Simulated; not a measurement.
# BGe (quartet): one geometry, many settings

What do other methods and options give for BGe (quartet) at this geometry, and how long do they take?

Program: an electronic-structure code, Gaussian basis. Level of theory: the settings change from run to run. These are calculated values, not measurements.

12 further runs of the same task are left out: 3 that didn't finish, 9 set aside as unsound or not needed.

**1. The geometry**

The geometry is a PBE0/def2-TZVP stationary point (not a proven minimum) of the parent state, kept for this charge and spin. No spin-orbit coupling is included. The filled d shell of Ge may be among the frozen orbitals whatever the setting's name suggests; the logs give the count.

2 atoms, charge 0, spin multiplicity 4.

Atoms are counted from 1 here; the program's logs count them from 0.

Bond lengths: Ge1–B2 1.987 Å.

**2. HF/aug-cc-pVDZ**

Input file in.yaml:

```yaml
crystal:
  periodic: [false, false, false]
  atoms:
    - {symbol: Ge, position_ang: [0.000000, 0.000000, 0.000000]}
    - {symbol: B, position_ang: [0.000000, 0.000000, 1.987464]}
basis:
  gaussian: {orbitals: aug-cc-pVDZ}
magnetization: {spin_polarized: true, initial_magnetization: 3}
hamiltonian: {xc: hf}
output: {forces: true, orbitals: {seedname: orbitals}}
```

Started as:

```bash
> dft run in.yaml --threads 1 --pin off --events-out ev --progress --plain --max-ram 2393MiB
```

Log:

```text
Functional definition: HF
  name "HF"
  cite "Fock, Z. Phys. 61, 126 (1930) doi:10.1007/BF01340294"
  parent pbe
  exchange = exact_x
  correlation = 0
640 factors; integrals over basis functions are off by at most 8.3e-4 eV
mean field evaluation 1: about -57140.3349 eV, gradient 5.3e0 eV
mean field evaluation 2: about -57140.3446 eV, gradient 5.3e0 eV
mean field evaluation 4: about -57140.9043 eV, gradient 1.3e0 eV
mean field evaluation 8: about -57141.0390 eV, gradient 3.9e-1 eV
mean field evaluation 16: about -57135.0939 eV, gradient 1.1e1 eV
mean field evaluation 32: about -57131.2070 eV, gradient 1.1e1 eV
mean field -57141.05445085 eV, -2099.8950194710 hartree, gradient 3.7e-5 eV, S^2 3.756543; 0 other end points of the search recorded, 0 dependent functions left out
the calculation of the forces begins
reference -57141.05445085 eV, -2099.8950194710 hartree; 20, 17 occupied and 39, 42 virtual orbitals, 640 factors
Total energy: -57141.05445085 eV, -2099.8950194710 hartree
Atom 0 at     0.000000     0.000000     0.000000 Å, force     0.000000     0.000000     0.583877 eV/Å
Atom 1 at     0.000000     0.000000     1.987464 Å, force    -0.000000    -0.000000    -0.583877 eV/Å
Dipole moment:    -0.000000     0.000000    -0.038780 e Å
```

Wall time 1.4 s (1 thread of Arm Neoverse V2, shared host).

From the report: ⟨S²⟩ of the determinant 3.757 (pure quartet: 3.75).

**3. MRCISD+Q(relaxed)(7,5)/6-31G**

Input file in.yaml:

```yaml
crystal:
  periodic: [false, false, false]
  atoms:
    - {symbol: Ge, position_ang: [0.000000, 0.000000, 0.000000]}
    - {symbol: B, position_ang: [0.000000, 0.000000, 1.987464]}
basis:
  gaussian: {orbitals: 6-31G}
magnetization: {spin_polarized: false, initial_magnetization: 3}
hamiltonian: {pseudopotentials: {relativity: none}}
correlation: {method: fic_mrcisd_q_relaxed, electrons: outside_noble_gas, active_space: {window: {electrons: 7, orbitals: 5}}}
scf: {lower_state_search: off}
```

The command is unchanged.

Log:

```text
Functional definition: HF
  name "HF"
  cite "Fock, Z. Phys. 61, 126 (1930) doi:10.1007/BF01340294"
  parent pbe
  exchange = exact_x
  correlation = 0
these checks for a lower state are left out or cut short: stability, starts, cluster_reference, orbital_swaps, neighbouring_geometries, increment
376 factors; integrals over basis functions are off by at most 4.4e-4 eV
mean field evaluation 1: about -57131.5619 eV, gradient 5.3e0 eV
mean field evaluation 2: about -57131.5820 eV, gradient 5.3e0 eV
mean field evaluation 4: about -57132.1106 eV, gradient 2.0e0 eV
mean field evaluation 8: about -57132.2976 eV, gradient 6.6e-1 eV
mean field evaluation 16: about -57132.3206 eV, gradient 9.2e-7 eV
mean field -57132.32063963 eV, -2099.5740578285 hartree, gradient 2.6e-6 eV, S^2 3.750000; 0 other end points of the search recorded, 0 dependent functions left out
reference -57132.32063963 eV, -2099.5740578285 hartree; 20, 17 occupied and 18, 21 virtual orbitals, 376 factors
state -57132.32063963 eV, -2099.5740578285 hartree
contracted CI cycle   1: correlation 0.00000000 eV, 0.0000000000 hartree, residual 9.00e0 eV
contracted CI cycle   2: correlation -2.15071022 eV, -0.0790371427 hartree, residual 2.30e0 eV
contracted CI cycle   3: correlation -2.31689993 eV, -0.0851445022 hartree, residual 1.24e0 eV
contracted CI cycle   4: correlation -2.36325797 eV, -0.0868481286 hartree, residual 4.50e-1 eV
contracted CI cycle   5: correlation -2.37039495 eV, -0.0871104077 hartree, residual 1.57e-1 eV
contracted CI cycle   6: correlation -2.37146496 eV, -0.0871497298 hartree, residual 6.10e-2 eV
contracted CI cycle   7: correlation -2.37160011 eV, -0.0871546966 hartree, residual 2.23e-2 eV
contracted CI cycle   8: correlation -2.37161682 eV, -0.0871553106 hartree, residual 8.17e-3 eV
contracted CI cycle   9: correlation -2.37161854 eV, -0.0871553736 hartree, residual 3.95e-3 eV
contracted CI cycle  10: correlation -2.37161900 eV, -0.0871553907 hartree, residual 1.31e-3 eV
contracted CI cycle  11: correlation -2.37161905 eV, -0.0871553924 hartree, residual 4.20e-4 eV
state -57132.32063963 eV, -2099.5740578285 hartree; corrected -57134.92628803 eV, -2099.6698136413 hartree
Total energy: -57134.92628803 eV, -2099.6698136413 hartree
Checks for a lower state left out: stability, starts, cluster_reference, orbital_swaps, neighbouring_geometries, increment
```

Wall time 0.75 s (1 thread of Arm Neoverse V2, shared host).

From the report: 3 determinants; active occupations 2.00, 2.00, 1.00, 1.00, 1.00.

**4. CCSD(T)/6-31G***

Input file in.yaml:

```yaml
crystal:
  periodic: [false, false, false]
  atoms:
    - {symbol: Ge, position_ang: [0.000000, 0.000000, 0.000000]}
    - {symbol: B, position_ang: [0.000000, 0.000000, 1.987464]}
basis:
  gaussian: {orbitals: "6-31G*", fitting: {mean_field: def2-universal-jkfit}, point_charges: [{charge: 0.50, position_ang: [3.649, -0.549, -0.972]}]}
magnetization: {spin_polarized: false, initial_magnetization: 3}
hamiltonian: {xc: {name: PBE0}}
correlation: {method: ccsd_t, electrons: all}
```

Same command.

Log:

```text
Functional definition: PBE0
  name "PBE0"
  cite "Adamo & Barone, J. Chem. Phys. 110, 6158 (1999) doi:10.1063/1.478522"
  cite "Perdew, Burke & Ernzerhof, Phys. Rev. Lett. 77, 3865 (1996) doi:10.1103/PhysRevLett.77.3865"
  parent pbe
  parameter a = 0.25
  parameter kappa = 0.804
  parameter beta = 0.06672455060314922
  exchange = (1 - a)*pbe_x(kappa = kappa, mu = beta*pi^2/3) + a*exact_x
  correlation = pbe_c(beta = beta)
341 factors; integrals over basis functions are off by at most 7.4e-2 eV
mean field evaluation 1: about -57173.9721 eV, gradient 7.5e0 eV
mean field evaluation 2: about -57173.9712 eV, gradient 7.5e0 eV
mean field evaluation 4: about -57174.1185 eV, gradient 1.9e0 eV
mean field evaluation 8: about -57174.1423 eV, gradient 4.5e-2 eV
mean field evaluation 16: about -57174.1424 eV, gradient 7.3e-6 eV
mean field -57174.14240595 eV, -2101.1109793931 hartree, gradient 7.3e-6 eV, S^2 3.750000; 0 other end points of the search recorded, 0 dependent functions left out
mean field evaluation 32: about -57133.9452 eV, gradient 4.7e-1 eV
reference -57133.50862630 eV, -2099.6177155334 hartree; 20, 17 occupied and 30, 33 virtual orbitals, 341 factors
second order -9.88874617 eV of doubles, -0.35554804 eV of singles
cycle   1  -9.29129026 eV  change    9.4e-1 eV  update   9.6e-2
cycle   2  -9.72952358 eV  change   -4.4e-1 eV  update   3.4e-2
cycle   3  -9.78416009 eV  change   -5.5e-2 eV  update   1.6e-2
cycle   4  -9.77059395 eV  change    1.4e-2 eV  update   6.5e-3
cycle   5  -9.78059859 eV  change   -1.0e-2 eV  update   3.9e-3
cycle   6  -9.78030588 eV  change    2.9e-4 eV  update   1.9e-3
cycle   7  -9.78024645 eV  change    5.9e-5 eV  update   8.3e-4
cycle   8  -9.78073422 eV  change   -4.9e-4 eV  update   3.1e-4
cycle   9  -9.78080263 eV  change   -6.8e-5 eV  update   1.0e-4
cycle  10  -9.78073401 eV  change    6.9e-5 eV  update   3.2e-5
cycle  11  -9.78077761 eV  change   -4.4e-5 eV  update   1.3e-5
perturbative correction -0.35505090 eV, -0.0130478800 hartree
Total energy: -57143.64445481 eV, -2099.9902003607 hartree
```

Run time: 9 s. Hardware: 1 thread of Arm Neoverse V2, shared host.

From the report: correlation -10.1358 eV; T1 0.008; largest double amplitude 0.09. The orbitals are Kohn-Sham ones, so correlation energy and T1 don't compare with those on Hartree-Fock orbitals.

**5. BCCD(T) on UHF/aug-cc-pVDZ**

Input file in.yaml:

```yaml
crystal:
  periodic: [false, false, false]
  atoms:
    - {symbol: Ge, position_ang: [0.000000, 0.000000, 0.000000]}
    - {symbol: B, position_ang: [0.000000, 0.000000, 1.987464]}
basis:
  gaussian: {orbitals: aug-cc-pVDZ}
magnetization: {spin_polarized: true, initial_magnetization: 3}
correlation: {method: bccd_t, electrons: outside_noble_gas, diis_vectors: 2}
accuracy: high
scf: {lower_state_search: full}
```

Same command.

Log:

```text
Functional definition: HF
  name "HF"
  cite "Fock, Z. Phys. 61, 126 (1930) doi:10.1007/BF01340294"
  parent pbe
  exchange = exact_x
  correlation = 0
1039 factors; integrals over basis functions are off by at most 4.4e-9 eV
mean field evaluation 1: about -57140.3187 eV, gradient 5.3e0 eV
mean field evaluation 2: about -57140.3433 eV, gradient 5.3e0 eV
mean field evaluation 4: about -57140.9047 eV, gradient 1.3e0 eV
mean field evaluation 8: about -57141.0392 eV, gradient 3.9e-1 eV
mean field evaluation 16: about -57141.0545 eV, gradient 6.8e-7 eV
mean field evaluation 32: about -57141.0525 eV, gradient 1.4e-1 eV
mean field evaluation 64: about -57141.0471 eV, gradient 3.1e-1 eV
mean field evaluation 96: about -57089.7699 eV, gradient 1.4e2 eV
mean field evaluation 128: about -57138.5329 eV, gradient 2.1e-6 eV
mean field evaluation 160: about -57141.0545 eV, gradient 4.9e-7 eV
mean field evaluation 192: about -57138.4376 eV, gradient 3.1e-2 eV
mean field evaluation 224: about -57138.7389 eV, gradient 1.8e-2 eV
mean field evaluation 256: about -57138.0117 eV, gradient 3.0e-2 eV
mean field evaluation 288: about -57137.9419 eV, gradient 6.5e-1 eV
mean field evaluation 320: about -57137.9297 eV, gradient 4.2e-2 eV
mean field evaluation 352: about -57135.3738 eV, gradient 1.1e1 eV
mean field evaluation 384: about -57138.0117 eV, gradient 6.5e-4 eV
mean field -57141.05448220 eV, -2099.8950206229 hartree, gradient 2.0e-8 eV, S^2 3.756543; 13 other end points of the search recorded, 0 dependent functions left out
determinant -57141.05448220 eV, -2099.8950206229 hartree, with singles and doubles -57144.78478851 eV, -2100.0321068514 hartree
determinant -57138.73890315 eV, -2099.8099246624 hartree, with singles and doubles -57141.89278450 eV, -2099.9258276642 hartree
determinant -57138.53294926 eV, -2099.8023559966 hartree, with singles and doubles -57141.88759816 eV, -2099.9256370697 hartree
determinant -57138.43773598 eV, -2099.7988569731 hartree, with singles and doubles -57141.82660100 eV, -2099.9233954655 hartree
determinant -57138.01169551 eV, -2099.7832002746 hartree, with singles and doubles -57141.95359301 eV, -2099.9280623360 hartree
determinant -57137.93031256 eV, -2099.7802095063 hartree, with singles and doubles -57141.94462555 eV, -2099.9277327878 hartree
15 core orbitals not correlated: weight in the atoms' cores, before any rotation towards them, 0.999 or more for the frozen orbitals, at most 0.000 for the correlated occupied ones
reference -57141.05448220 eV, -2099.8950206229 hartree; 5, 2 occupied and 39, 42 virtual orbitals, 1039 factors
second order -2.95374705 eV of doubles, -0.00000000 eV of singles
cycle   1  -3.72438481 eV  change   -7.4e-2 eV  update   2.5e-2
cycle   2  -3.72504732 eV  change   -6.6e-4 eV  update   9.0e-3
cycle   3  -3.72767836 eV  change   -2.6e-3 eV  update   5.9e-3
cycle   4  -3.72832634 eV  change   -6.5e-4 eV  update   3.8e-3
cycle   5  -3.72973981 eV  change   -1.4e-3 eV  update   2.4e-3
cycle   6  -3.72941230 eV  change    3.3e-4 eV  update   1.1e-3
cycle   7  -3.72952228 eV  change   -1.1e-4 eV  update   5.2e-4
cycle   8  -3.72940253 eV  change    1.2e-4 eV  update   2.8e-4
cycle   9  -3.72940825 eV  change   -5.7e-6 eV  update   1.5e-4
cycle  10  -3.72939040 eV  change    1.8e-5 eV  update   9.8e-5
cycle  11  -3.72940484 eV  change   -1.4e-5 eV  update   6.2e-5
cycle  12  -3.72939283 eV  change    1.2e-5 eV  update   3.6e-5
cycle  13  -3.72939530 eV  change   -2.5e-6 eV  update   2.7e-5
cycle  14  -3.72939183 eV  change    3.5e-6 eV  update   1.8e-5
cycle  15  -3.72939249 eV  change   -6.6e-7 eV  update   9.8e-6
cycle  16  -3.72938996 eV  change    2.5e-6 eV  update   5.2e-6
cycle  17  -3.72939098 eV  change   -1.0e-6 eV  update   2.3e-6
cycle  18  -3.72939070 eV  change    2.8e-7 eV  update   1.5e-6
cycle  19  -3.72939078 eV  change   -8.2e-8 eV  update   1.1e-6
cycle  20  -3.72939076 eV  change    1.8e-8 eV  update   7.9e-7
cycle  21  -3.72939084 eV  change   -7.4e-8 eV  update   5.0e-7
cycle  22  -3.72939084 eV  change   -5.7e-9 eV  update   3.1e-7
cycle  23  -3.72939085 eV  change   -1.0e-8 eV  update   1.8e-7
cycle  24  -3.72939084 eV  change    7.8e-9 eV  update   1.0e-7
cycle  25  -3.72939083 eV  change    1.7e-8 eV  update   7.3e-8
cycle  26  -3.72939082 eV  change    9.7e-9 eV  update   4.9e-8
cycle  27  -3.72939085 eV  change   -3.6e-8 eV  update   3.7e-8
cycle  28  -3.72939093 eV  change   -8.1e-8 eV  update   9.2e-8
cycle  29  -3.72939095 eV  change   -1.3e-8 eV  update   3.6e-8
cycle  30  -3.72939096 eV  change   -1.5e-8 eV  update   1.7e-8
cycle  31  -3.72939096 eV  change  -6.8e-10 eV  update   8.0e-9
cycle  32  -3.72939096 eV  change  -8.6e-10 eV  update   4.5e-9
cycle  33  -3.72939096 eV  change   9.4e-10 eV  update   2.9e-9
cycle  34  -3.72939096 eV  change   3.6e-11 eV  update   1.8e-9
cycle  35  -3.72939096 eV  change   6.9e-10 eV  update   1.1e-9
cycle  36  -3.72939096 eV  change   5.9e-11 eV  update  5.4e-10
perturbative correction -0.21490185 eV, -0.0078974973 hartree
Total energy: -57144.99877501 eV, -2100.0399707102 hartree
```

It took 11 s on 1 thread of Arm Neoverse V2, shared host.

From the report: ⟨S²⟩ of the determinant 3.757 (pure quartet: 3.75); correlation -3.9443 eV; largest double amplitude 0.06.

**6. BCCD on ROHF/6-31G**

Input file in.yaml:

```yaml
crystal:
  periodic: [false, false, false]
  atoms:
    - {symbol: Ge, position_ang: [0.000000, 0.000000, 0.000000]}
    - {symbol: B, position_ang: [0.000000, 0.000000, 1.987464]}
basis:
  gaussian: {orbitals: 6-31G}
magnetization: {spin_polarized: false, initial_magnetization: 3}
correlation: {method: bccd, electrons: all}
output: {forces: true}
```

Same command.

Log:

```text
Functional definition: HF
  name "HF"
  cite "Fock, Z. Phys. 61, 126 (1930) doi:10.1007/BF01340294"
  parent pbe
  exchange = exact_x
  correlation = 0
376 factors; integrals over basis functions are off by at most 4.4e-4 eV
mean field evaluation 1: about -57131.5619 eV, gradient 5.3e0 eV
mean field evaluation 2: about -57131.5820 eV, gradient 5.3e0 eV
mean field evaluation 4: about -57132.1106 eV, gradient 2.0e0 eV
mean field evaluation 8: about -57132.2976 eV, gradient 6.6e-1 eV
mean field evaluation 16: about -57132.3206 eV, gradient 9.2e-7 eV
mean field evaluation 32: about -57131.4728 eV, gradient 9.6e0 eV
mean field evaluation 64: about -57130.8222 eV, gradient 1.1e1 eV
mean field evaluation 96: about -57129.3032 eV, gradient 9.1e-1 eV
mean field evaluation 128: about -57129.3230 eV, gradient 4.6e-2 eV
mean field evaluation 160: about -57130.0088 eV, gradient 6.5e-4 eV
mean field evaluation 192: about -57129.3238 eV, gradient 1.4e-2 eV
mean field evaluation 224: about -57129.5693 eV, gradient 2.6e0 eV
mean field -57132.32063963 eV, -2099.5740578285 hartree, gradient 2.6e-6 eV, S^2 3.750000; 8 other end points of the search recorded, 0 dependent functions left out
mean field evaluation 256: about -57132.3295 eV, gradient 4.7e-1 eV
determinant -57132.32063963 eV, -2099.5740578285 hartree, with singles and doubles -57139.95569758 eV, -2099.8546410331 hartree
determinant -57130.00884918 eV, -2099.4891010965 hartree, with singles and doubles -57136.91940349 eV, -2099.7430592832 hartree
determinant -57129.32385780 eV, -2099.4639281277 hartree, with singles and doubles -57137.42523609 eV, -2099.7616482883 hartree
determinant -57129.30071339 eV, -2099.4630775861 hartree, with singles and doubles -57137.10018371 eV, -2099.7497028337 hartree
reference -57132.32063963 eV, -2099.5740578285 hartree; 20, 17 occupied and 18, 21 virtual orbitals, 376 factors
second order -7.61594035 eV of doubles, -0.02346401 eV of singles
cycle   1  -7.61581584 eV  change    1.9e-2 eV  update   2.0e-2
cycle   2  -7.60721535 eV  change    8.6e-3 eV  update   6.1e-3
cycle   3  -7.60840024 eV  change   -1.2e-3 eV  update   4.0e-3
cycle   4  -7.60548434 eV  change    2.9e-3 eV  update   2.2e-3
cycle   5  -7.60761591 eV  change   -2.1e-3 eV  update   1.0e-3
cycle   6  -7.60752710 eV  change    8.9e-5 eV  update   4.3e-4
cycle   7  -7.60757447 eV  change   -4.7e-5 eV  update   1.3e-4
cycle   8  -7.60757209 eV  change    2.4e-6 eV  update   4.3e-5
cycle   9  -7.60756775 eV  change    4.3e-6 eV  update   1.7e-5
cycle  10  -7.60756344 eV  change    4.3e-6 eV  update   5.5e-6
cycle  11  -7.60756669 eV  change   -3.3e-6 eV  update   1.8e-6
cycle  12  -7.60756522 eV  change    1.5e-6 eV  update   6.3e-7
cycle  13  -7.60756586 eV  change   -6.3e-7 eV  update   2.4e-7
the calculation of the forces begins
mean field evaluation 288: about -57132.2799 eV, gradient 2.8e-1 eV
Total energy: -57139.92820548 eV, -2099.8536307172 hartree
Atom 0 at     0.000000     0.000000     0.000000 Å, force    -0.000000     0.000000    -0.587894 eV/Å
Atom 1 at     0.000000     0.000000     1.987464 Å, force     0.000000     0.000000     0.587893 eV/Å
Dipole moment:     0.000000    -0.000000    -0.068157 e Å
```

Run time: 14 s. Hardware: 1 thread of Arm Neoverse V2, shared host.

From the report: correlation -7.6076 eV; largest double amplitude 0.10.

**7. The runs in one table**

| level | correlated | functions | energy (eV) | time |
| --- | --- | --- | --- | --- |
| HF/aug-cc-pVDZ |  | 59 | -57141.0545 | 1.4 s |
| MRCISD+Q(relaxed)(7,5)/6-31G | outside noble gas | 38 | -57134.9263 | 0.75 s |
| CCSD(T)/6-31G* (beside a point charge, on PBE0 orbitals) | all | 50 | -57143.6445 | 9 s |
| BCCD(T) on UHF/aug-cc-pVDZ | outside noble gas | 59 | -57144.9988 | 11 s |
| BCCD on ROHF/6-31G | all | 38 | -57139.9282 | 14 s |

**8. Summary of results**

```
quantity                                 value
    runs                                     5
quickest  MRCISD+Q(relaxed)(7,5)/6-31G, 0.75 s
 slowest              BCCD on ROHF/6-31G, 14 s
```

**Reading.** Total energies in different bases, with other cores or another treatment of relativity can't be set against each other. BCCD on ROHF/6-31G took 19 times as long as MRCISD+Q(relaxed)(7,5)/6-31G; the jobs differ in more than the method.
